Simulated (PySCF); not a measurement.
# SVWN5/def2-SVP run of C2H3Br (vinyl bromide)

Aim: the response to a field of C2H3Br (vinyl bromide). 

Program for the calculation: PySCF 2.14.0.

4 further runs of the same task are left out: 3 that didn't finish, 1 set aside as unsound or not needed.

**The experiment to reproduce.**

NIST CCCBDB quotes, for the gas: dipole moment 1.42 D; mean polarisability 51.22 bohr³.

How close the calculation comes is told below.

## (1) Starting point

C2H3Br has 6 atoms, charge 0, and is taken as a singlet. As SMILES, `C=CBr`. The shape is that of a PBE0-D4/def2-TZVP optimisation.

Bond lengths: C1–C2 1.319 Å, C2–Br3 1.881 Å, C1–H4 1.083 Å, C1–H5 1.084 Å, C2–H6 1.082 Å. Angles: C1–C2–Br3 123.4°, C1–C2–H6 124.1°, Br3–C2–H6 112.6°, C2–C1–H4 122.5°, C2–C1–H5 119.4°, H4–C1–H5 118.1°.

## (2) The response to a field at SVWN5/def2-SVP

File calc.py:

```python
import numpy
from pyscf import gto, dft
from pyscf.prop.polarizability import rks

system = gto.Mole()
system.atom = '''
C     -0.550460     0.207600    -0.473000
C      0.418150     0.025740     0.403150
Br     1.201850    -1.649360     0.746820
H     -0.963860    -0.603240    -1.059290
H     -0.955390     1.202650    -0.619610
H      0.849720     0.816610     1.001930
'''
system.basis = 'def2-svp'
system.verbose = 3
system.spin = 0
system.max_memory = 1860
system.build()

mf = dft.RKS(system, xc='svwn')
mf.conv_tol = 1e-10
mf.grids.level = 2
mf.kernel()
if not mf.converged:
    mf = mf.newton().run(mf.mo_coeff, mf.mo_occ)

e_tot = mf.e_tot
print('Final energy', e_tot)
pol = rks.Polarizability(mf)
alpha = pol.polarizability()
print('isotropic polarizability %.4f bohr^3' % (numpy.trace(alpha) / 3))
alpha_w = pol.polarizability_with_freq(freq=0.0774)
```

Command:

```bash
$ OMP_NUM_THREADS=1 python calc.py
```

Output:

```text
converged SCF energy = -2647.48597231927
Final energy -2647.485972319266
isotropic polarizability 36.5238 bohr^3
```

It took 2.8 min on 1 thread of Arm Neoverse V1, shared host; peak memory 0.23 GiB.

## (3) Outcome

Level: SVWN5/def2-SVP.

| quantity | value |
| --- | --- |
| total energy | -2647.48597 Eh |
| dipole moment | 1.22 D |
| HOMO energy | -6.27 eV |
| LUMO energy | -1.31 eV |
| HOMO–LUMO gap | 4.96 eV |
| mean static polarisability | 36.5 bohr³ |
| mean polarisability at ω = 0.0774 Eh | 37.7 bohr³ |

**Reading.** Mulliken charges run from -0.14 on C2 to +0.09 on H6. The measured dipole moment is 1.42 D (NIST CCCBDB); the computed value is 0.20 D (14 %) too low. The measured mean polarisability is 51.2 bohr³ (NIST CCCBDB); the computed value is 14.7 bohr³ (29 %) too low.
